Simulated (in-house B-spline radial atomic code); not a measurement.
# Db⁶⁹⁺: binding energies from hole states

How much more does a second hole in Db⁶⁹⁺ cost because of the first?

Program: in-house B-spline radial atomic code version 1. Level of theory: Dirac-Hartree-Fock, average of configuration, Fermi nucleus, basis-set limit. These are calculated values, not measurements, unless marked.

## Step 1: The atom as given

```
element       : dubnium (Z = 105)
charge        : +69
electrons     : 36
configuration : [Ar] 3d10 4s2 4p6
Hamiltonian   : Dirac-Coulomb
nucleus       : Fermi, rms radius 5.960 fm
```

The outer shells:

[Ar] 3d10 4s2 4p6
```
[Ar] core
3d [↑↓][↑↓][↑↓][↑↓][↑↓]
4s [↑↓]
4p [↑↓][↑↓][↑↓]
```

Input settings:

```ini
Z = 105
electrons = 36.0
configuration = [Ar] 3d10 4s2 4p6
hamiltonian = dirac
method = hf
spin_polarised = False
nucleus = fermi
rms_radius = 5.959947587995139
mass_number = 268
atomic_mass = 268.125669
speed_of_light = 137.035999084
```

This reference run was done before. Its total energy is -35434.873527 hartree, and its levels are (the highest eight at most):

```csv
orbital,occupation,energy (eV),<r> (bohr)
3s1/2,2,-12818.5,0.1177
3p1/2,2,-12372.6,0.1095
3p3/2,4,-10484.3,0.1296
3d3/2,4,-9822.51,0.1110
3d5/2,6,-9472.81,0.1167
4s1/2,2,-6136.03,0.2368
4p1/2,2,-5918.94,0.2313
4p3/2,4,-5272.20,0.2603
```

Single holes known from earlier runs (ΔSCF): 1s 166455.2 eV, 2s 36577.3 eV, 2p1/2 35574.3 eV, 2p3/2 27988.9 eV, 3s 12812.2 eV, 3p1/2 12365.1 eV, 3p3/2 10479.0 eV, 4s 6135.21 eV.

## Step 2: The 2p1/2 and 3p3/2 holes

In configurations, a minus sign after the shell means j = l − 1/2 and a plus sign j = l + 1/2; the count of electrons follows.

Settings: those of step 1 with these lines changed.

```diff
@@ -1,4 +1,4 @@
 Z = 105
-electrons = 36.0
-configuration = [Ar] 3d10 4s2 4p6
+electrons = 34.0
+configuration = 1s2 2s2 2p-1 2p+4 3s2 3p-2 3p+3 3d10 4s2 4p6
 hamiltonian = dirac
```

Results of the run (chosen fields of its result record, rounded):

```text
{
  "status": "converged",
  "iterations": 8,
  "energy [hartree]": {"total": -33733.6378573, "kinetic": 46042.73214, "nuclear": -84333.4553536, "coulomb": 4922.09354812, "exact_exchange": -365.008191746},
  "breit [hartree]": {"gaunt": 57.47193, "retardation": -5.74963, "frequency_dependence": -1.873138},
  "qed [hartree]": {"self_energy": 61.30212, "uehling": -19.22861, "wichmann_kroll": 1.159929},
  "recoil [hartree]": 0.04293675,
  "total_with_corrections [hartree]": -33640.5123256,
  "orbitals [hartree, bohr; first row names the columns]": [
    ["name", "occ", "eps", "<r>"],
    ["1s1/2", 2.0, -6162.2055, 0.011049],
    ["2s1/2", 2.0, -1371.937, 0.045201],
    ["2p1/2", 1.0, -1340.7453, 0.035867],
    ["2p3/2", 4.0, -1056.3047, 0.047725],
    ["3s1/2", 2.0, -486.57684, 0.1166],
    ["3p1/2", 2.0, -471.10566, 0.10819],
    ["3p3/2", 3.0, -400.49378, 0.12835],
    ["3d3/2", 4.0, -377.0338, 0.10933],
    ["3d5/2", 6.0, -363.59493, 0.11486],
    ["4s1/2", 2.0, -235.11039, 0.23327],
    ["4p1/2", 2.0, -227.35434, 0.22741],
    ["4p3/2", 4.0, -202.70571, 0.25543]
  ],
  "sum_r [bohr^k]": {"-1": 803.6368, "1": 4.243512, "2": 0.8199913},
  "energy_minus_base [hartree]": 1701.23567,
  "energy_minus_base_with_corrections [hartree]": 1693.6316
}
```

Run time: 0.36 s. Hardware: 1 thread, shared host.

energy_minus_base is the energy less that of the reference run.

## Step 3: The 3p3/2 and 3p1/2 holes

Settings: those of step 2 with these lines changed.

```diff
@@ -2,3 +2,3 @@
 electrons = 34.0
-configuration = 1s2 2s2 2p-1 2p+4 3s2 3p-2 3p+3 3d10 4s2 4p6
+configuration = 1s2 2s2 2p6 3s2 3p-1 3p+3 3d10 4s2 4p6
 hamiltonian = dirac
```

Results of the run:

```text
{
  "status": "converged",
  "iterations": 8,
  "energy [hartree]": {"total": -34588.6460481, "kinetic": 47579.3538433, "nuclear": -86872.4790337, "coulomb": 5088.28739314, "exact_exchange": -383.808250823},
  "breit [hartree]": {"gaunt": 62.84305, "retardation": -6.210232, "frequency_dependence": -1.857822},
  "qed [hartree]": {"self_energy": 61.78546, "uehling": -19.41563, "wichmann_kroll": 1.174402},
  "recoil [hartree]": 0.04076676,
  "total_with_corrections [hartree]": -34490.2860588,
  "orbitals [hartree, bohr; first row names the columns]": [
    ["name", "occ", "eps", "<r>"],
    ["1s1/2", 2.0, -6141.6835, 0.011057],
    ["2s1/2", 2.0, -1363.3082, 0.045341],
    ["2p1/2", 2.0, -1327.0165, 0.035913],
    ["2p3/2", 4.0, -1047.2975, 0.047958],
    ["3s1/2", 2.0, -483.81563, 0.1171],
    ["3p1/2", 1.0, -469.15956, 0.1091],
    ["3p3/2", 3.0, -398.37753, 0.12898],
    ["3d3/2", 4.0, -374.57674, 0.10996],
    ["3d5/2", 6.0, -361.76389, 0.11553],
    ["4s1/2", 2.0, -234.42175, 0.23391],
    ["4p1/2", 2.0, -226.52297, 0.22796],
    ["4p3/2", 4.0, -202.0643, 0.25622]
  ],
  "sum_r [bohr^k]": {"-1": 827.8209, "1": 4.188366, "2": 0.813957},
  "energy_minus_base [hartree]": 846.227479,
  "energy_minus_base_with_corrections [hartree]": 843.857862
}
```

Run time: 0.35 s. Hardware: 1 thread, shared host.

## Step 4: The 2p3/2 and 4s holes

Settings: those of step 3 with these lines changed.

```diff
@@ -2,3 +2,3 @@
 electrons = 34.0
-configuration = 1s2 2s2 2p6 3s2 3p-1 3p+3 3d10 4s2 4p6
+configuration = 1s2 2s2 2p-2 2p+3 3s2 3p6 3d10 4s1 4p6
 hamiltonian = dirac
```

Results of the run:

```text
{
  "status": "converged",
  "iterations": 8,
  "energy [hartree]": {"total": -34175.7912184, "kinetic": 47322.1691353, "nuclear": -86169.8860479, "coulomb": 5050.1523064, "exact_exchange": -378.226612154},
  "breit [hartree]": {"gaunt": 60.92931, "retardation": -5.831204, "frequency_dependence": -1.520329},
  "qed [hartree]": {"self_energy": 61.38925, "uehling": -19.40049, "wichmann_kroll": 1.174735},
  "recoil [hartree]": 0.04099002,
  "total_with_corrections [hartree]": -34079.0089509,
  "orbitals [hartree, bohr; first row names the columns]": [
    ["name", "occ", "eps", "<r>"],
    ["1s1/2", 2.0, -6148.0886, 0.011056],
    ["2s1/2", 2.0, -1365.8098, 0.045277],
    ["2p1/2", 2.0, -1332.3443, 0.035794],
    ["2p3/2", 3.0, -1051.1031, 0.047973],
    ["3s1/2", 2.0, -484.31923, 0.11701],
    ["3p1/2", 2.0, -468.842, 0.10856],
    ["3p3/2", 4.0, -397.88519, 0.12832],
    ["3d3/2", 4.0, -374.8333, 0.10964],
    ["3d5/2", 6.0, -361.29455, 0.11537],
    ["4s1/2", 1.0, -234.30459, 0.23393],
    ["4p1/2", 2.0, -226.15961, 0.22822],
    ["4p3/2", 4.0, -201.62079, 0.25689]
  ],
  "sum_r [bohr^k]": {"-1": 821.1285, "1": 4.141348, "2": 0.7823198},
  "energy_minus_base [hartree]": 1259.08231,
  "energy_minus_base_with_corrections [hartree]": 1255.13497
}
```

Run time: 0.36 s. Hardware: 1 thread, shared host.

## Step 5: The 2s and 3s holes

Settings: those of step 4 with these lines changed.

```diff
@@ -2,3 +2,3 @@
 electrons = 34.0
-configuration = 1s2 2s2 2p-2 2p+3 3s2 3p6 3d10 4s1 4p6
+configuration = 1s2 2s1 2p6 3s1 3p6 3d10 4s2 4p6
 hamiltonian = dirac
```

Results of the run:

```text
{
  "status": "converged",
  "iterations": 13,
  "energy [hartree]": {"total": -33611.633079, "kinetic": 45672.3400099, "nuclear": -83866.6471731, "coulomb": 4942.99629793, "exact_exchange": -360.322213677},
  "breit [hartree]": {"gaunt": 60.03843, "retardation": -5.973431, "frequency_dependence": -1.995736},
  "qed [hartree]": {"self_energy": 57.10417, "uehling": -17.84586, "wichmann_kroll": 1.087777},
  "recoil [hartree]": 0.0379859,
  "total_with_corrections [hartree]": -33519.1797437,
  "orbitals [hartree, bohr; first row names the columns]": [
    ["name", "occ", "eps", "<r>"],
    ["1s1/2", 2.0, -6155.6087, 0.01106],
    ["2s1/2", 1.0, -1289.0204, 0.043017],
    ["2p1/2", 2.0, -1336.2682, 0.035754],
    ["2p3/2", 4.0, -1054.0243, 0.047764],
    ["3s1/2", 1.0, -570.95051, 0.11927],
    ["3p1/2", 2.0, -471.07692, 0.10827],
    ["3p3/2", 4.0, -399.81498, 0.12812],
    ["3d3/2", 4.0, -377.32374, 0.10927],
    ["3d5/2", 6.0, -363.85792, 0.11491],
    ["4s1/2", 2.0, -234.86606, 0.23315],
    ["4p1/2", 2.0, -227.42343, 0.22737],
    ["4p3/2", 4.0, -202.67545, 0.25581]
  ],
  "sum_r [bohr^k]": {"-1": 799.1522, "1": 4.246825, "2": 0.8229399},
  "energy_minus_base [hartree]": 1823.24045,
  "energy_minus_base_with_corrections [hartree]": 1814.96418
}
```

Run time: 0.51 s. Hardware: 1 thread, shared host.

## Step 6: The 1s and 1s holes

Settings: those of step 5 with these lines changed.

```diff
@@ -2,3 +2,3 @@
 electrons = 34.0
-configuration = 1s2 2s1 2p6 3s1 3p6 3d10 4s2 4p6
+configuration = 2s2 2p6 3s2 3p6 3d10 4s2 4p6
 hamiltonian = dirac
```

Results of the run:

```text
{
  "status": "converged",
  "iterations": 8,
  "energy [hartree]": {"total": -23117.7655019, "kinetic": 30001.4090724, "nuclear": -57363.0127237, "coulomb": 4556.27354718, "exact_exchange": -312.435397822},
  "breit [hartree]": {"gaunt": 20.39606, "retardation": -1.878839, "frequency_dependence": -0.1184147},
  "qed [hartree]": {"self_energy": 17.60166, "uehling": -4.783493, "wichmann_kroll": 0.2887856},
  "recoil [hartree]": 0.0350119,
  "total_with_corrections [hartree]": -23086.224731,
  "orbitals [hartree, bohr; first row names the columns]": [
    ["name", "occ", "eps", "<r>"],
    ["2s1/2", 2.0, -1395.8561, 0.044665],
    ["2p1/2", 2.0, -1374.9355, 0.034945],
    ["2p3/2", 4.0, -1075.2012, 0.047071],
    ["3s1/2", 2.0, -492.54191, 0.11546],
    ["3p1/2", 2.0, -479.45817, 0.10657],
    ["3p3/2", 4.0, -404.67259, 0.12672],
    ["3d3/2", 4.0, -380.3318, 0.1082],
    ["3d5/2", 6.0, -366.27474, 0.11398],
    ["4s1/2", 2.0, -236.82735, 0.23161],
    ["4p1/2", 2.0, -229.84806, 0.22494],
    ["4p3/2", 4.0, -204.13066, 0.254]
  ],
  "sum_r [bohr^k]": {"-1": 546.4302, "1": 4.344237, "2": 0.8260293},
  "energy_minus_base [hartree]": 12317.108,
  "energy_minus_base_with_corrections [hartree]": 12247.9192
}
```

Run time: 0.31 s. Hardware: 1 thread, shared host.

## Step 7: What the holes cost

| two holes | ΔSCF (eV) | less the two single holes (eV) |
| --- | --- | --- |
| 2p1/2 and 3p3/2 | 46293.0 | 239.67 |
| 3p3/2 and 3p1/2 | 23027.0 | 182.87 |
| 2p3/2 and 4s | 34261.4 | 137.24 |
| 2s and 3s | 49612.9 | 223.34 |
| 1s and 1s | 335165.6 | 2255.10 |

**Reading.** Two holes cost more than the sum of each, because the second electron leaves a more charged ion. The excess runs from 137.2 eV (2p3/2 and 4s) to 2255.1 eV (1s and 1s); it tends to be largest where both holes are compact. Two partly filled shells share a symmetry and can mix in the average, which may lower the energy, in these hole states: 2s and 3s. Values are for the free ion, measured from the vacuum level.
